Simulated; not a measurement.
**Ionising nitrogen step by step, N to N⁶⁺**

How much does each further electron of nitrogen cost? Each ion is computed in its NIST ground configuration. Each value is a difference of total energies (Δ-SCF).

The numbers are computed with a radial shooting solver on a logarithmic mesh, Libxc functionals (Dirac Kohn-Sham, PBE, spin-unpolarised, spherical densities, finite nucleus; open shells are shared between the two j in proportion to 2j + 1), except any that are marked as measured or tabulated.

**Experimental background.**

From NIST Atomic Spectra Database: ionisation energy of N 14.5341 eV; ionisation energy of N³⁺ 77.4735 eV; ionisation energy of N⁴⁺ 97.8901 eV.

The results are compared with them further down.

## Step 1: The system

* element: nitrogen (Z = 7)
* charges: 0 to 6
* first configuration: [He] 2s2 2p3
* last configuration: 1s1

Outer shells as boxes (Hund's rule):

N
```
[He] core
2s [↑↓]
2p [↑ ][↑ ][↑ ]
```

N⁶⁺
```
1s [↑ ]
```

In the logs a row gives level, spin channel, occupation and eigenvalue; Etot, Ekin, Encl (electron-nucleus), Eh (Hartree) and Exc are energies, all in hartree; err is the last residual, it the number of iterations.

## Step 2: N, [He] 2s2 2p3

The run's settings:

```text
Z 7
configuration [He] 2s2 2p3
relativity Dirac
functional pbe,pbe
spin unpolarised
j_filling average
nucleus finite rms 2.5582 fm
c 137.035999084
```

The log of the run:

```text
1s1/2   1   2.0000         -14.13791408
2s1/2   1   2.0000          -0.68289155
2p1/2   1   1.0000          -0.26100412
2p3/2   1   2.0000          -0.26030179
Etot -54.45303472373584
Ekin 54.34801801981568
Encl -128.1167553190275
Eh 25.882309433529194
Exc -6.566606858053214
err 1.60381850662887e-10
it 14
```

Highest occupied level: 2p3/2 at -7.083 eV.

Radial moments (bohr):

```csv
level,occupation,energy (eV),<r>,outermost maximum (interpolated),90 % within,nodes
1s1/2,2,-384.71,0.2297,0.148,0.412,0
2s1/2,2,-18.582,1.320,1.01,2.12,1
2p1/2,1,-7.102,1.483,0.973,2.60,0
2p3/2,2,-7.083,1.485,0.974,2.60,0
```

The radial density on a logarithmic grid:

```csv
r (bohr),4πr²ρ (e/bohr)
0.00887,0.1824
0.0121,0.3249
0.0167,0.5774
0.0230,1.002
0.0317,1.681
0.0436,2.697
0.0595,4.028
0.0820,5.593
0.113,6.930
0.156,7.364
0.214,6.397
0.293,4.434
0.403,2.676
0.555,2.335
0.764,3.073
1.05,3.415
1.44,2.645
1.98,1.360
2.73,0.4590
3.75,0.1000
5.17,0.01267
```

## Step 3: N⁺, [He] 2s2 2p2

Changes since step 2:

```diff
@@ -1,3 +1,3 @@
 Z 7
-configuration [He] 2s2 2p3
+configuration [He] 2s2 2p2
 relativity Dirac
```

The log of the run:

```text
1s1/2   1   2.0000         -14.76111492
2s1/2   1   2.0000          -1.19294021
2p1/2   1   0.6667          -0.76084549
2p3/2   1   1.3333          -0.75996335
Etot -53.953564964422846
Ekin 53.87407063516236
Encl -123.90297314828712
Eh 22.261680975667073
Exc -6.186343426965159
err 1.2935751865143898e-09
it 13
```

Ionisation energy of N: 13.591 eV. The top filled level is 2p3/2, -20.680 eV.

## Step 4: N²⁺, [He] 2s2 2p1

Changes since step 3:

```diff
@@ -1,3 +1,3 @@
 Z 7
-configuration [He] 2s2 2p2
+configuration [He] 2s2 2p1
 relativity Dirac
```

The log of the run:

```text
1s1/2   1   2.0000         -15.57647460
2s1/2   1   2.0000          -1.80656034
2p1/2   1   0.3333          -1.37921924
2p3/2   1   0.6667          -1.37812500
Etot -52.89321767814357
Ekin 52.84176556693786
Encl -118.36414828271572
Eh 18.342164890909352
Exc -5.71299985327506
err 8.211444035888352e-10
it 13
```

Removing an electron from N⁺ costs 28.854 eV. 2p3/2 is the highest filled level (-37.501 eV).

## Step 5: N³⁺, [He] 2s2

Changes since step 4:

```diff
@@ -1,3 +1,3 @@
 Z 7
-configuration [He] 2s2 2p1
+configuration [He] 2s2
 relativity Dirac
```

The log of the run:

```text
1s1/2   1   2.0000         -16.56753760
2s1/2   1   2.0000          -2.50350669
Etot -51.16298753097471
Ekin 51.139305555649656
Encl -111.5773363016339
Eh 14.456504812294137
Exc -5.181461597284594
err 6.817826016217453e-10
it 13
```

E(N³⁺) − E(N²⁺) = 47.082 eV. 2s1/2 is the highest filled level (-68.124 eV).

## Step 6: N⁴⁺, [He] 2s1

Changes since step 5:

```diff
@@ -1,3 +1,3 @@
 Z 7
-configuration [He] 2s2
+configuration [He] 2s1
 relativity Dirac
```

The log of the run:

```text
1s1/2   1   2.0000         -17.63558832
2s1/2   1   1.0000          -3.21821792
Etot -48.30320730283045
Ekin 48.30272872938728
Encl -103.07643164097118
Eh 11.082978276115904
Exc -4.612482667362457
err 5.912188091686605e-10
it 13
```

E(N⁴⁺) − E(N³⁺) = 77.819 eV. Highest occupied level: 2s1/2 at -87.572 eV.

## Step 7: N⁵⁺, [He]

Changes since step 6:

```diff
@@ -1,3 +1,3 @@
 Z 7
-configuration [He] 2s1
+configuration [He] 2s0 2p0
 relativity Dirac
```

The log of the run:

```text
1s1/2   1   2.0000         -18.79182457
2s1/2   1   0.0000          -3.83275850
2p1/2   1   0.0000          -3.54390996
2p3/2   1   0.0000          -3.54189520
Etot -44.73457875523178
Ekin 44.74471441097014
Encl -93.65111997781779
Eh 8.287393854145456
Exc -4.115567042529587
err 4.1648566929373786e-10
it 13
```

Ionisation energy of N⁴⁺: 97.107 eV. 1s1/2 is the highest filled level (-511.35 eV).

## Step 8: N⁶⁺, 1s1

Changes since step 7:

```diff
@@ -1,3 +1,3 @@
 Z 7
-configuration [He] 2s0 2p0
+configuration 1s1
 relativity Dirac
```

The log of the run:

```text
1s1/2   1   1.0000         -22.43323782
Etot -24.12622211674658
Ekin 24.141277533209397
Encl -48.65401603919199
Eh 2.1649516695934707
Exc -1.7784352803574586
err 1.3693724148769848e-10
it 13
```

Ionisation energy of N⁵⁺: 560.78 eV. 1s1/2 is the highest filled level (-610.44 eV).

## Step 9: All runs together

```csv
species,configuration,Δ-SCF (eV),−ε(HOMO) (eV),NIST (eV),error (%)
N,[He] 2s2 2p3,13.591,7.083,14.534 (exp.),-6.5
N⁺,[He] 2s2 2p2,28.854,20.680,29.601 (semi-emp.),-2.5
N²⁺,[He] 2s2 2p1,47.082,37.501,47.445 (semi-emp.),-0.8
N³⁺,[He] 2s2,77.819,68.124,77.474 (exp.),+0.4
N⁴⁺,[He] 2s1,97.107,87.572,97.890 (exp.),-0.8
N⁵⁺,[He],560.78,511.35,552.07 (theory),+1.6
N⁶⁺,1s1,656.51,610.44,667.05 (theory),-1.6
```

Reference values: NIST Atomic Spectra Database (exp. measured, semi-emp. semi-empirical, theory a theoretical value adopted there). The steepest step, after dividing by the final charge, comes at N⁵⁺ in [He], where the value goes from 97.107 to 560.78 eV. There the highest level belongs to another shell. The Δ-SCF values miss the measured or semi-empirical entries by -2.0 % in the signed mean; the largest miss is -6.5 % (N). Minus the highest eigenvalue gives 52 to 93 % of the Δ-SCF value along the ladder. Spin polarisation and multiplet splitting are left out, so open shells lie too high by an amount that depends on their filling.

Run times: 7 timed runs behind this took 0.03 to 5.1 s of wall time each (median 0.04 s), on one thread (processor not recorded).
